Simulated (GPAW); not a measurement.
Crystal: VGe3.

```
CELL_PARAMETERS angstrom
4.76800 0.00000 0.00000
0.00000 4.76800 0.00000
0.00000 0.00000 4.76800
ATOMIC_POSITIONS crystal
Ge 0.00000 0.50000 0.25000
Ge 0.00000 0.50000 0.75000
Ge 0.50000 0.25000 0.00000
Ge 0.75000 0.00000 0.50000
Ge 0.50000 0.75000 0.00000
Ge 0.25000 0.00000 0.50000
V 0.50000 0.50000 0.50000
V 0.00000 0.00000 0.00000
```

Base run:

| Item | Value |
| --- | --- |
| Program | GPAW 26.7.0 |
| Functional | PBEsol |
| Potentials or basis | PAW data sets generated in the run's folder for this functional |
| Cutoff | 600 eV |
| Basis | pw |
| k mesh | 5 × 5 × 5 |
| Occupations | fermi-dirac, width 0.05 eV |
| Spin | collinear spin, ferromagnetic start |
| Starting moments | [0.0, 0.0, 0.0, 0.0, 0.0, 0.0, 2.0, 2.0] μB |
| Hubbard terms | V d U = 4 eV |

Its results: pressure 32.1 GPa; net moment 4.22 μB per cell; site moments Ge -0.03; V +2.04 μB.

Q: The run is repeated on the same cell with these changes: hubbard terms from V d U = 4 eV to V d U = 1 eV. What comes out?

A: Pressure 24.0 GPa; net moment 2.70 μB per cell; site moments Ge -0.02; V +1.25 μB.

Caveats: the U is typed as a test and isn't derived for this compound; the pressure on the cell as given is tens of GPa (some runs).

Cost: of two timed runs behind this (PBEsol+U band structure; inputs of 8 atoms), the shorter needed 4.7 min of wall time and the longer 5.1 min, on one thread of AMD EPYC 9R45 (Zen 5). The hosts were shared, so the times are rough.
